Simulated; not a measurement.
# MnO (R-3m): local probes and further properties

Aim: for MnO (R-3m) in the cell below, make these runs: field gradients and densities at the nuclei; the cell as listed in the source, atoms relaxed; band edges over the zone; levels beside the band edges.

Program: an electronic-structure code. Level of theory: DFT PBE+U (U_eff = 3.9 eV on Mn 3d), scalar-relativistic, plane waves, PAW. These are calculated values, not measurements.

## 1. Starting point

It takes space group R-3m (No. 166, trigonal). Conventional cell: a = 3.210 Å, b = 3.210 Å, c = 7.709 Å, α = 90.00°, β = 90.00°, γ = 120.00°. Mn (site symmetry -3m) is surrounded by 6 O at 2.25 Å. Around O (site symmetry -3m) lie 6 Mn at 2.25 Å.

Structure file:

```cif
data_structure
_symmetry_space_group_name_H-M 'R-3m:H'
_symmetry_Int_Tables_number 166
_cell_length_a 3.2097
_cell_length_b 3.2097
_cell_length_c 7.7088
_cell_angle_alpha 90.000
_cell_angle_beta 90.000
_cell_angle_gamma 120.000
_cell_volume 68.78
loop_
_atom_site_label
_atom_site_type_symbol
_atom_site_symmetry_multiplicity
_atom_site_Wyckoff_symbol
_atom_site_fract_x
_atom_site_fract_y
_atom_site_fract_z
_atom_site_occupancy
Mn1 Mn 3 a 0.00000 0.00000 0.00000 1
O1 O 3 b 0.66667 0.33333 0.83333 1
```

This cell comes from an earlier session at PBE+U (U_eff = 3.9 eV on Mn 3d): 11.463 Å³/atom at 0.00 GPa, on a 12×12×12 mesh. The large moments point both ways and cancel.

## 2. Field gradients and densities at the nuclei

Input file input.yaml:

```yaml
crystal:
  lattice:
    - [0.0, 2.2695995986, 2.2695995986]
    - [2.2695995986, 0.0, 2.2695995987]
    - [4.4801736956, 2.2105740969, -2.2105740969]
  atoms:
    - { symbol: Mn, position: [0.0, 0.0, 0.0], spin: 4.7 }
    - { symbol: O, position: [0.75, 0.5, 0.25] }
    - { symbol: Mn, position: [0.5, 0.0, 0.5], spin: -4.7 }
    - { symbol: O, position: [1.25, 0.5, 0.75] }
basis:
  ecutwfc: 420
  ecutrho_ratio: 4
kpoints:
  mp_grid: { grid: [12, 12, 12] }
hamiltonian:
  xc: pbe
  hubbard: { sites: [{ species: Mn, l: d, u_eff: 3.9 }] }
scf:
  occupations: { method: gaussian, width: 0.05 }
  lower_state_search: "off"
output:
  forces: true
  stress: true
  eigenvalues: true
  populations: true
  hubbard: { sites: [{ species: Mn, l: d }] }
  efg:
    contact_densities: true
    quadrupole_moments_barn: { Mn: 0.33, O: -0.02558 }
magnetization:
  spin_polarized: true
checkpoint:
  read: start.run
  write: ck
  compress: false
  write_wavefunctions: false
  write_every: 100000
```

It reads its starting density from start.run, saved by an earlier run on this cell.

Command:

```
$ dft run input.yaml --threads 2 --pin off --max-ram 5120MiB --backend cpu --events-out ev --progress --plain --runs-dir out
```

Output:

```text
Warning: RAYON_NUM_THREADS=2 ignored (pool sized by the plan → 2); use --threads N
Mn: projections on atomic orbitals take those of the free atom [Ne] 3s2 3p6 3d5 4s2, of charge +0.00 (hamiltonian.pseudopotentials.projection_atoms); the dataset's partial waves leave at most 9.0e-7 of an orbital's norm unspanned inside its sphere
O: projections on atomic orbitals take those of the free atom [He] 2s2 2p4, of charge +0.00 (hamiltonian.pseudopotentials.projection_atoms); the dataset's partial waves leave at most 1.9e-8 of an orbital's norm unspanned inside its sphere
Engine: dft, x86_64-unknown-linux-gnu
Pseudopotentials: kind: paw
Pseudopotential: Mn, paw, valence charge 15, recommended cutoff 420 eV (normal), Mn.paw
Pseudopotential: O, paw, valence charge 6, recommended cutoff 420 eV (normal), O.paw
Functional definition: PBE
  parameter kappa = 0.804
  parameter beta = 0.06672455060314922
  exchange = pbe_x(kappa = kappa, mu = beta*pi^2/3)
  correlation = pbe_c(beta = beta)
Crystal: 4 atoms, lattice volume = 45.851 Å³
Basis set: ecut = 420 eV, 911 PW (Γ), exchange–correlation on 48×48×80 points (8 copies of the dense FFT grid, shifted against one another)
Bands: 31, of which v1, the nominal top of the filled ones, is band 21 counted from 1 (20 counted from 0)
Symmetry: 12 space group operations
Space group: R-3m (ITA 166), of the structure as read, at distance tolerance 3.6e-5 Å
Magnetic group: BNS 166.102 (UNI 1332), of the structure as read, at distance tolerance 3.6e-5 Å
k-points: 189 of 1728
Non-local potential: Mn, projectors of the file, l = 0: 3, l = 1: 2, l = 2: 3, l = 3: 1
Non-local potential: O, projectors of the file, l = 0: 2, l = 1: 2, l = 2: 1
PAW form: soft (Blöchl's): semilocal exchange-correlation on the pseudo side does not see the compensation charge
PAW one-centre angular grid: Mn, 590 points (default); XC on 64 Gauss nodes
PAW one-centre angular grid: O, 110 points (default); XC on 64 Gauss nodes
Initial density: read from a saved state, or passed on in memory by an earlier SCF of this step, an earlier step, the calling program or the single point that the run made first
Starting moments: Σ|m| = 9.4 μB on 2 of 4 sites; this step starts from the density that it was given
Initial wavefunctions: pseudopotential atomic-orbital guess
Functional: x = pbe(κ = 0.804, μ = 0.2195149727645171), c = pbe(β = 0.06672455060314922)
the translation (0.5, 0, 0.5) carries every atom to within crystal.symmetry.tolerance of an atom of its element with the starting moment reversed, but both spin channels are solved: the run starts from a saved state that isn't shown to keep it, or this solve from the single point that its walk made first
iter 1 solved again at ethr=2.15e-9 eV; its pass at ethr=3.10e-3 eV (dr2=9.02e-7 eV) is discarded
SCF iter   1: F=—  HF=-8931.263630 eV  |F-HF|=—  |Δ(HF+E_count)|=         —  Δρ=3.95e-8 (↑3.95e-8 ↓3.91e-8)  dr2=2.17e-12  dr2_m=2.10e-14  M=0.000 μB ∫|m|=9.498 μB  β_m=0.30  ethr=2.15e-9  ⟨swp⟩=3.4  Hψ=75379  notcnv=0
eigensolver tolerance schedule: the retry pair's looser diagonalisation over-reported the residual by 415580.46 of it (diagonalisation noise at 0.40 of the residual, at the tolerance the schedule requests for it); recorded, not acted on — ethr = c·dr2/N_el stays at c = 1.0e-1
preconditioner: auto → none  [insulator: Δε(μ)=1.595 eV  Ē_g=12.458 eV  σ=0.050 eV  W_gap=1.00  n_scr=16 (ndim 8)  ℏωp=28.0 eV  f_vac=0.000  D(μ)=0.00/eV (n_scr^D=0)  ε∞_Penn≈6.0]
SCF iter   2: F=-8931.263630 eV  HF=-8931.263630 eV  |F-HF|=0.00e0  |Δ(HF+E_count)|=  2.75e-10  Δρ=4.03e-8 (↑4.00e-8 ↓4.03e-8)  dr2=2.43e-12  dr2_m=9.62e-15  M=0.000 μB ∫|m|=9.498 μB  ethr=1.00e-12  ⟨swp⟩=4.4  Hψ=30610  notcnv=0
SCF 1 converged in 2 iterations: F = -8931.263630 eV  dr2 = 2.43e-12
SCF converged after 2 iterations
Magnetization: 0.0000 μB (21.0000 up, 21.0000 down)
Absolute magnetization: 9.4987 μB (∫|ρ↑−ρ↓|, with the PAW one-centre terms)
Spin contamination: 4.9400 ħ² per cell (⟨S²⟩ above its minimum at these occupations)
Per-site moments (μB) at R_I (Å): [(4.272516028823894, 0.9301626639161666), (-2.302578179187947e-10, 0.9301626639161664), (-4.272516028190029, 0.9301626639161664), (-2.302574314062293e-10, 0.9301626639161664)]
Free energy (F): -8931.263630 eV
Harris-Foulkes:  -8931.263630 eV  (|F-HF|=0.00e0)
Internal energy: -8931.263630 eV  (E = F + TS)
E sigma→0 (E₀):  -8931.263630 eV
Fermi energy:    11.841506 eV
--- Per-component energies (eV) ---
  E_band       = -542.370836
  E_kinetic    = 944.653109
  E_local      = -4558.317781  (includes V_loc(G=0)·N_el)
  E_nonlocal   = 606.170246
  E_hartree    = 1823.222726
  E_xc         = -368.355871
  E_vxc        = -470.432002  (∫ρ·V_xc dr)
  E_hubbard    = 1.090283  (on-site DFT+U / exact-exchange correction)
  E_vhub       = -18.319611  (the Hubbard potential's part of the band-sum identity)
  E_paw        = -2932.223440  (= ΣΔE_a)
  E_vpaw       = -692.575056  (= ΣTr[D̂ρ^β])
  E_aug_tail   = 0.004814  (compensation charges beyond the density's cutoff)
  E_ewald      = -4447.507716
  E_smearing   = -0.000000  (= −TS)
  E_closure    = 0.000000  (closes the sum)
  Σ components = -8931.263630   (vs F -8931.263630, Δ=0.00e0)
--- Forces (eV/Å), atoms counted from 1 ---
  atom   1  Mn    -0.00000000    -0.00000000     0.00000000
  atom   2  O     -0.00000001    -0.00000001     0.00000001
  atom   3  Mn     0.00000000     0.00000000     0.00000000
  atom   4  O      0.00000001     0.00000001    -0.00000001
  max |Σ_I F_I| component: 1.65e-24 eV/Å
--- Stress (GPa, compression-positive) ---
        0.001395       0.021186      -0.021186
        0.021186       0.001395      -0.021186
       -0.021186      -0.021186       0.001395
  P = ⅓ Tr σ = 0.0014 GPa (0.014 kbar)
--- PAW observables at the nuclei: V_zz in 10²¹ V/m², potentials from the cell's mean, atoms counted from 1 ---
  atom   1  Mn V_zz =    +0.346729   η = 0.0000   by run symmetry: allowed   C_q = +2.7667 MHz
            electrostatic potential = -3031.112735 V   contact ρ = 87778.796535 e/Å³   contact ρ_s (e/Å³): all electrons -4.616358, valence +5.043458
  atom   2  O  V_zz =    -0.356981   η = 0.0000   by run symmetry: allowed   C_q = +0.2208 MHz
            electrostatic potential = -626.140988 V   contact ρ = 2157.832573 e/Å³   contact ρ_s (e/Å³): all electrons -0.000000, valence -0.000000
  atom   3  Mn V_zz =    +0.346729   η = 0.0000   by run symmetry: allowed   C_q = +2.7667 MHz
            electrostatic potential = -3031.112735 V   contact ρ = 87778.796534 e/Å³   contact ρ_s (e/Å³): all electrons +4.616358, valence -5.043458
  atom   4  O  V_zz =    -0.356981   η = 0.0000   by run symmetry: allowed   C_q = +0.2208 MHz
            electrostatic potential = -626.140988 V   contact ρ = 2157.832573 e/Å³   contact ρ_s (e/Å³): all electrons -0.000000, valence -0.000000
--- Band table (eV; the first three rows and the last of 378) ---
  k-point 0 ↑: bands = ["-69.2605", "-64.2431", "-38.0358", "-37.9953", "-37.9953", "-33.1137", "-33.0719", "-33.0719", "-6.8051", "-5.8588", "4.9366", "6.3472", "6.3472", "7.7253", "7.7253", "8.4519", "9.5138", "9.5138", "9.6295", "10.4490", "10.4490", "12.6385", "15.7994", "15.8373", "15.8373", "16.4618", "16.7121", "16.7121", "21.1883", "24.5477", "24.5477"]
  k-point 1 ↑: bands = ["-69.2605", "-64.2430", "-38.0358", "-37.9953", "-37.9953", "-33.1137", "-33.0719", "-33.0719", "-6.7907", "-5.8769", "4.9807", "6.3547", "6.3547", "7.7263", "7.7263", "8.4255", "9.4524", "9.4524", "9.5169", "10.5088", "10.5088", "12.7800", "15.7520", "15.8336", "15.8336", "16.4787", "16.7001", "16.7001", "21.2306", "24.6185", "24.6185"]
  k-point 2 ↑: bands = ["-69.2605", "-64.2429", "-38.0358", "-37.9953", "-37.9953", "-33.1138", "-33.0719", "-33.0719", "-6.7482", "-5.9297", "5.1093", "6.3756", "6.3756", "7.7293", "7.7293", "8.3320", "9.2583", "9.3097", "9.3097", "10.6458", "10.6458", "13.1426", "15.6383", "15.8234", "15.8234", "16.4906", "16.6672", "16.6672", "21.3702", "24.8258", "24.8258"]
  k-point 188 ↓: bands = ["-69.2568", "-64.2390", "-38.0295", "-38.0210", "-38.0209", "-33.1056", "-33.1042", "-33.1041", "-5.8792", "-5.8791", "5.7555", "6.0833", "6.1706", "6.7323", "6.9228", "7.5813", "8.3360", "8.8872", "9.0452", "10.3364", "10.5730", "15.9791", "16.0364", "16.0841", "16.6243", "16.7838", "19.6392", "19.8966", "20.1233", "21.1195", "21.6666"]
Occupation matrices written to <dir>
--- Löwdin populations: 4 sites ---
  site symbol       q [e]    m [muB]
     0     Mn     13.7556     4.7107
     1      O      7.1174     0.0000
     2     Mn     13.7556    -4.7107
     3      O      7.1174     0.0000
  spilling = 0.006048 (of n_electrons = 42.000000)
--- Occupation matrices: 2 shells (run DFT+U table (all-electron-ortho-atomic); ε = 3.60e-5) ---
  Mn0 d_3D: site group D3d (-3m)
  Mn0 d_3D up     Tr n = 4.9783  λ = 0.994 0.994 0.997 0.997 0.997  [2× z2 0.50 (Eg 0.99) Eg(1.00) | xz 0.33 (T2g 1.00) A1g(1.00) | 2× xz 0.33 (T2g 0.99) Eg(1.00)]
  Mn0 d_3D dn     Tr n = 0.2782  λ = 0.030 0.031 0.031 0.093 0.093  [xz 0.33 (T2g 1.00) A1g(1.00) | 2× xz 0.33 (T2g 1.00) Eg(1.00) | 2× z2 0.50 (Eg 1.00) Eg(1.00)]
  Mn2 d_3D: site group D3d (-3m)
  Mn2 d_3D up     Tr n = 0.2782  λ = 0.030 0.031 0.031 0.093 0.093  [xz 0.33 (T2g 1.00) A1g(1.00) | 2× xz 0.33 (T2g 1.00) Eg(1.00) | 2× z2 0.50 (Eg 1.00) Eg(1.00)]
  Mn2 d_3D dn     Tr n = 4.9783  λ = 0.994 0.994 0.997 0.997 0.997  [2× z2 0.50 (Eg 0.99) Eg(1.00) | xz 0.33 (T2g 1.00) A1g(1.00) | 2× xz 0.33 (T2g 0.99) Eg(1.00)]
  Tr n, λ and their labels are of the run-group-symmetrised matrices; stabiliser: 24 of 48 elements of G0×{1,Θ} (closed), max defect 9.0e-10 at τ = 7.6e-6
```

It took 16 s on 2 threads of AMD EPYC 7R43 (Zen 3), shared host; peak memory 0.88 GiB.

Read off: volume 11.463 Å³/atom, pressure 0.00 GPa, gap on the mesh 1.60 eV, moments in the atoms' spheres Mn 4.27, -4.27 μB.

```
site  Vzz (10²¹ V/m²)     η  isotope  CQ (MHz)
 Mn1            0.347  0.00     55Mn      2.77
  O2           -0.357  0.00      17O      0.22
 Mn3            0.347  0.00     55Mn      2.77
  O4           -0.357  0.00      17O      0.22
```

(Continued in part 2 of 3.)
